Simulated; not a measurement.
# C2H8O2Ti: one molecule under many settings, part 2 of 2

Gaussian basis; the settings change from run to run. The steps go on from the part before.

### Step 5. r2SCAN50/cc-pVTZ

Set apart from the defaults: a point charge of 2.00 e beside it.

Contents of in.yaml:

```yaml
crystal:
  periodic: [false, false, false]
  atoms:
    - {symbol: C, position_ang: [-1.717966, 0.571491, 0.153102]}
    - {symbol: Ti, position_ang: [0.179255, 0.000548, -0.440990]}
    - {symbol: C, position_ang: [1.139357, -0.586700, 1.294437]}
    - {symbol: O, position_ang: [0.020718, -1.426163, -1.491134]}
    - {symbol: O, position_ang: [1.014152, 1.438976, -1.071440]}
    - {symbol: H, position_ang: [-1.644111, 1.394924, 0.870614]}
    - {symbol: H, position_ang: [-2.310483, 0.903601, -0.704986]}
    - {symbol: H, position_ang: [-2.224505, -0.276789, 0.624426]}
    - {symbol: H, position_ang: [1.174238, 0.253387, 1.995399]}
    - {symbol: H, position_ang: [2.162652, -0.911251, 1.081784]}
    - {symbol: H, position_ang: [0.593250, -1.418378, 1.750946]}
    - {symbol: H, position_ang: [0.152380, -1.906885, -2.304192]}
    - {symbol: H, position_ang: [1.481465, 1.928641, -1.743268]}
basis:
  gaussian: {orbitals: cc-pVTZ, point_charges: [{charge: 2.00, position_ang: [6.872, -0.976, 0.886]}]}
hamiltonian: {xc: {name: r2SCAN50}}
```

On the command line:

```sh
$ dft run in.yaml --threads 4 --pin off --events-out ev --progress --plain --max-ram 11315MiB
```

Standard output, shortened:

```text
Functional definition: r2SCAN50
  name "r2SCAN50"
  cite "Bursch, Neugebauer, Ehlert & Grimme, J. Chem. Phys. 156, 134105 (2022) doi:10.1063/5.0086040"
  cite "Furness, Kaplan, Ning, Perdew & Sun, J. Phys. Chem. Lett. 11, 8208 (2020) doi:10.1021/acs.jpclett.0c02405"
  cite "Furness, Kaplan, Ning, Perdew & Sun, J. Phys. Chem. Lett. 11, 9248 (2020) doi:10.1021/acs.jpclett.0c03077"
  parent r2scan
[...]
1919 factors; their error is unknown
[...]
mean field -29412.30647283 eV, -1080.8823264992 hartree, gradient 3.5e-5 eV, S^2 0.000000; 0 other end points of the search recorded, 0 dependent functions left out
reference -29412.30648821 eV, -1080.8823270644 hartree; 29, 29 occupied and 271, 271 virtual orbitals, 1919 factors
Total energy: -29412.30648821 eV, -1080.8823270644 hartree
```

Run time: 8.5 s. Hardware: 4 threads of Intel Xeon Platinum 8259CL at 2.50GHz, shared host; peak memory 0.8 GiB.

### Step 6. B97M-V/x2c-TZVPPall

This run has unrestricted orbitals, a grid of angular degree 11, the search for lower states set to full.

in.yaml: that of step 5 with these lines changed.

```diff
@@ -17,3 +17,5 @@
 basis:
-  gaussian: {orbitals: cc-pVTZ, point_charges: [{charge: 2.00, position_ang: [6.872, -0.976, 0.886]}]}
-hamiltonian: {xc: {name: r2SCAN50}}
+  gaussian: {orbitals: x2c-TZVPPall, final_grid: {core_spheres: 5, valence_spheres: 4, degree: 11}}
+magnetization: {spin_polarized: true, initial_magnetization: 0}
+hamiltonian: {xc: {name: B97M-V}}
+scf: {lower_state_search: full}
```

Same command.

Standard output, shortened:

```text
Functional definition: B97M-V
  name "B97M-V"
  cite "Mardirossian & Head-Gordon, J. Chem. Phys. 142, 074111 (2015) doi:10.1063/1.4907719"
  cite "Becke, J. Chem. Phys. 107, 8554 (1997) doi:10.1063/1.475007"
  cite "Vydrov & Van Voorhis, J. Chem. Phys. 133, 244103 (2010) doi:10.1063/1.3521275"
  # Of w^i u^j: cxij and so on, Table III.
[...]
  gx(w, u) = cx00 + cx01*u + cx02*u^2 + (cx10 + cx11*u)*w
  gss(w, u) = css00 + css02*u^2 + css10*w + (css32*w^3 + css42*w^4)*u^2
  gos(w, u) = cos00 + cos01*u + cos03*u^3 + cos10*w + cos32*w^3*u^2
[...]
      + integral(e_c_pw_mod_opposite_spin*gos(b97_w_opposite, b97_u_opposite)) + vv10(b, c)
1567 factors; their error is unknown
[...]
mean field -29534.60900468 eV, -1085.3768616451 hartree, gradient 4.2e-5 eV, S^2 0.000000; 5 other end points of the search recorded, 0 dependent functions left out
reference -29534.60905958 eV, -1085.3768636626 hartree; 29, 29 occupied and 271, 271 virtual orbitals, 1567 factors
Total energy: -29534.60905958 eV, -1085.3768636626 hartree
Relativity: scalar
```

Wall time 41 s (4 threads of Intel Xeon Platinum 8259CL at 2.50GHz, shared host); peak memory 1.2 GiB.

⟨S²⟩ 0.000.

### Step 7. PBE-QIDH/def2-TZVPP

This run has charge -1, multiplicity 2, a grid of angular degree 23.

in.yaml: that of step 6 with these lines changed.

```diff
@@ -17,5 +17,6 @@
 basis:
-  gaussian: {orbitals: x2c-TZVPPall, final_grid: {core_spheres: 5, valence_spheres: 4, degree: 11}}
-magnetization: {spin_polarized: true, initial_magnetization: 0}
-hamiltonian: {xc: {name: B97M-V}}
-scf: {lower_state_search: full}
+  gaussian: {orbitals: def2-TZVPP, final_grid: {core_spheres: 8, valence_spheres: 7, degree: 23}}
+total_charge: -1
+magnetization: {spin_polarized: true, initial_magnetization: 1}
+hamiltonian: {xc: {name: PBE-QIDH}}
+output: {forces: true}
```

Same command.

Standard output, shortened:

```text
Functional definition: PBE-QIDH
  name "PBE-QIDH"
  cite "Brémond, Sancho-García, Pérez-Jiménez & Adamo, J. Chem. Phys. 141, 031101 (2014) doi:10.1063/1.4890314"
  cite "Perdew, Burke & Ernzerhof, Phys. Rev. Lett. 77, 3865 (1996) doi:10.1103/PhysRevLett.77.3865"
[...]
1846 factors; integrals over basis functions are off by at most 1.0e-3 eV
[...]
mean field -29389.63897639 eV, -1080.0493113697 hartree, gradient 2.0e-6 eV, S^2 0.753107; 8 other end points of the search recorded, 0 dependent functions left out
9 core orbitals not correlated: weight in the atoms' cores, before any rotation towards them, 1.000 or more for the frozen orbitals, at most 0.000 for the correlated occupied ones
reference -29389.63899235 eV, -1080.0493119559 hartree; 21, 20 occupied and 270, 271 virtual orbitals, 1846 factors
second order -38.92049215 eV of doubles, -0.00000000 eV of singles
[...]
Atom 3 at     0.020718    -1.426163    -1.491134 Å, force    -0.314703    -2.580502    -1.827475 eV/Å
Atom 4 at     1.014152     1.438976    -1.071440 Å, force     1.480879     2.599708    -1.068633 eV/Å
Atom 5 at    -1.644111     1.394924     0.870614 Å, force    -0.183707    -0.055310     0.016426 eV/Å
Atom 6 at    -2.310483     0.903601    -0.704986 Å, force    -0.240516     0.069214     0.095500 eV/Å
Atom 7 at    -2.224505    -0.276789     0.624426 Å, force    -0.112511     0.148820     0.046419 eV/Å
Atom 8 at     1.174238     0.253387     1.995399 Å, force     0.049707    -0.149932     0.109536 eV/Å
Atom 9 at     2.162652    -0.911251     1.081784 Å, force     0.107734    -0.071532     0.234484 eV/Å
Atom 10 at     0.593250    -1.418378     1.750946 Å, force     0.120877     0.054319     0.139652 eV/Å
Atom 11 at     0.152380    -1.906885    -2.304192 Å, force    -0.065153     0.274392     0.439061 eV/Å
Atom 12 at     1.481465     1.928641    -1.743268 Å, force    -0.256674    -0.279257     0.358298 eV/Å
Dipole moment:     0.296642     0.004640    -0.736240 e Å
```

Run time: 83 s. Hardware: 4 threads of Intel Xeon Platinum 8259CL at 2.50GHz, shared host; peak memory 1.6 GiB.

Largest force 3.178 eV/Å, ⟨S²⟩ 0.753.

### Step 8. BHLYP/6-31G*

in.yaml: that of step 7 with these lines changed.

```diff
@@ -17,6 +17,3 @@
 basis:
-  gaussian: {orbitals: def2-TZVPP, final_grid: {core_spheres: 8, valence_spheres: 7, degree: 23}}
-total_charge: -1
-magnetization: {spin_polarized: true, initial_magnetization: 1}
-hamiltonian: {xc: {name: PBE-QIDH}}
-output: {forces: true}
+  gaussian: {orbitals: "6-31G*"}
+hamiltonian: {xc: {name: BHLYP}}
```

Same command.

Standard output:

```text
Functional definition: BHLYP
  name "BHLYP"
  cite "Becke, J. Chem. Phys. 98, 1372 (1993) doi:10.1063/1.464304"
  cite "Becke, Phys. Rev. A 38, 3098 (1988) doi:10.1103/PhysRevA.38.3098"
  cite "Lee, Yang & Parr, Phys. Rev. B 37, 785 (1988) doi:10.1103/PhysRevB.37.785"
  parameter a = 0.5
  exchange = (1 - a)*b88_x + a*exact_x
  correlation = lyp_c
1158 factors; integrals over basis functions are off by at most 7.7e-4 eV
mean field evaluation 1: about -29393.7268 eV, gradient 8.8e1 eV
mean field evaluation 2: about -29288.2130 eV, gradient 2.9e2 eV
mean field evaluation 4: about -29409.3656 eV, gradient 1.1e1 eV
mean field evaluation 8: about -29409.6779 eV, gradient 7.7e-1 eV
mean field evaluation 16: about -29409.6794 eV, gradient 3.3e-4 eV
mean field -29409.67943835 eV, -1080.7857847627 hartree, gradient 1.3e-5 eV, S^2 0.000000; 0 other end points of the search recorded, 0 dependent functions left out
reference -29409.67968600 eV, -1080.7857938637 hartree; 29, 29 occupied and 83, 83 virtual orbitals, 1158 factors
Total energy: -29409.67968600 eV, -1080.7857938637 hartree
```

It took 2.3 s on 4 threads of Intel Xeon Platinum 8259CL at 2.50GHz, shared host; peak memory 0.27 GiB.

### Step 9. SPW92/def2-mTZVP

Options: multiplicity 3.

in.yaml: that of step 8 with these lines changed.

```diff
@@ -17,3 +17,5 @@
 basis:
-  gaussian: {orbitals: "6-31G*"}
-hamiltonian: {xc: {name: BHLYP}}
+  gaussian: {orbitals: def2-mTZVP}
+magnetization: {spin_polarized: true, initial_magnetization: 2}
+hamiltonian: {xc: {name: SPW92}}
+output: {forces: true}
```

Same command.

Standard output, shortened:

```text
Functional definition: SPW92
  name "SPW92"
  cite "Dirac, Proc. Camb. Phil. Soc. 26, 376 (1930) doi:10.1017/S0305004100016108"
  cite "Slater, Phys. Rev. 81, 385 (1951) doi:10.1103/PhysRev.81.385"
  cite "Perdew & Wang, Phys. Rev. B 45, 13244 (1992) doi:10.1103/PhysRevB.45.13244"
[...]
1366 factors; their error is unknown
[...]
mean field -29309.60516360 eV, -1077.1081229985 hartree, gradient 2.3e-5 eV, S^2 2.003881; 6 other end points of the search recorded, 0 dependent functions left out
[...]
reference -29309.60520926 eV, -1077.1081246765 hartree; 30, 28 occupied and 113, 115 virtual orbitals, 1366 factors
Total energy: -29309.60520926 eV, -1077.1081246765 hartree
Atom 0 at    -1.717966     0.571491     0.153102 Å, force    -1.881448     0.547258     0.722875 eV/Å
Atom 1 at     0.179255     0.000548    -0.440990 Å, force     0.687355     0.012337    -1.708470 eV/Å
[...]
Atom 3 at     0.020718    -1.426163    -1.491134 Å, force    -0.392046    -0.379174     0.593817 eV/Å
Atom 4 at     1.014152     1.438976    -1.071440 Å, force    -0.131496     0.371086     0.704781 eV/Å
Atom 5 at    -1.644111     1.394924     0.870614 Å, force     0.315431     0.178224     0.181057 eV/Å
Atom 6 at    -2.310483     0.903601    -0.704986 Å, force     0.043804     0.059479    -0.508394 eV/Å
Atom 7 at    -2.224505    -0.276789     0.624426 Å, force     0.124737    -0.372540     0.099892 eV/Å
Atom 8 at     1.174238     0.253387     1.995399 Å, force    -0.160968     0.371877    -0.009844 eV/Å
Atom 9 at     2.162652    -0.911251     1.081784 Å, force     0.320744    -0.053153    -0.397806 eV/Å
Atom 10 at     0.593250    -1.418378     1.750946 Å, force    -0.352006    -0.178827    -0.089988 eV/Å
Atom 11 at     0.152380    -1.906885    -2.304192 Å, force     0.137009    -0.418598    -0.764393 eV/Å
Atom 12 at     1.481465     1.928641    -1.743268 Å, force     0.429630     0.427019    -0.641283 eV/Å
Dipole moment:     0.055151     0.000473    -0.136018 e Å
```

Run time: 7.5 s. Hardware: 4 threads of Intel Xeon Platinum 8259CL at 2.50GHz, shared host; peak memory 0.44 GiB.

Largest force 2.089 eV/Å, dipole 0.70 D, ⟨S²⟩ 2.004.

### Step 10. PBEsol/6-31G

This run has D3(BJ) dispersion, the search for lower states set to full.

in.yaml: that of step 9 with these lines changed.

```diff
@@ -17,5 +17,4 @@
 basis:
-  gaussian: {orbitals: def2-mTZVP}
-magnetization: {spin_polarized: true, initial_magnetization: 2}
-hamiltonian: {xc: {name: SPW92}}
-output: {forces: true}
+  gaussian: {orbitals: 6-31G}
+hamiltonian: {xc: {name: PBEsol}, dispersion: d3bj}
+scf: {lower_state_search: full}
```

Launched as before.

Standard output, shortened:

```text
Functional definition: PBEsol
  name "PBEsol"
  cite "Perdew et al., Phys. Rev. Lett. 100, 136406 (2008) doi:10.1103/PhysRevLett.100.136406"
  cite "Perdew, Burke & Ernzerhof, Phys. Rev. Lett. 77, 3865 (1996) doi:10.1103/PhysRevLett.77.3865"
  parent pbesol
[...]
1064 factors; integrals over basis functions are off by at most 2.9e-4 eV
[...]
mean field -29351.02340053 eV, -1078.6302151313 hartree, gradient 7.5e-5 eV, S^2 0.000000; 4 other end points of the search recorded, 0 dependent functions left out
reference -29351.02349570 eV, -1078.6302186288 hartree; 29, 29 occupied and 52, 52 virtual orbitals, 1064 factors
Total energy: -29351.13220746 eV, -1078.6342137123 hartree
```

Wall time 3.1 s (4 threads of Intel Xeon Platinum 8259CL at 2.50GHz, shared host).

### Step 11. All runs side by side

```csv
level,charge,multiplicity,geometry,functions,energy (eV),time
PBEsol/6-31G*,0,3,"shaken, point charge",112,-29345.750,9.5 s
B3LYP5/def2-TZVP,0,3,shaken,217,-29513.299,40 s
wB97/ANO-RCC-VTZP,0,1,shaken,291,-29538.983,32 s
r2SCAN50/cc-pVTZ,0,1,"relaxed, point charge",300,-29412.306,8.5 s
B97M-V/x2c-TZVPPall,0,1,relaxed,300,-29534.609,41 s
PBE-QIDH/def2-TZVPP,-1,2,relaxed,300,-29402.612,83 s
BHLYP/6-31G*,0,1,relaxed,112,-29409.680,2.3 s
SPW92/def2-mTZVP,0,3,relaxed,143,-29309.605,7.5 s
PBEsol/6-31G,0,1,relaxed,81,-29351.132,3.1 s
```

### Step 12. Outcome

The summary covers parts 1 to 2.

| quantity | value |
| --- | --- |
| runs | 9 |
| quickest | BHLYP/6-31G*, 2.3 s |
| slowest | PBE-QIDH/def2-TZVPP, 83 s |
| spread of total energies, same state and geometry | 183.5 eV |

**Reading.** Run time spans a factor of 36, from BHLYP/6-31G* to PBE-QIDH/def2-TZVPP. The jobs differ in tasks and options as well as level. The totals spread over 183 eV; they can't be compared across methods or bases. Some of these runs are scalar-relativistic and others not, which shifts the totals of all-electron atoms past neon by several eV an atom and more; core potentials, where a basis has them, take the core out of the total altogether.
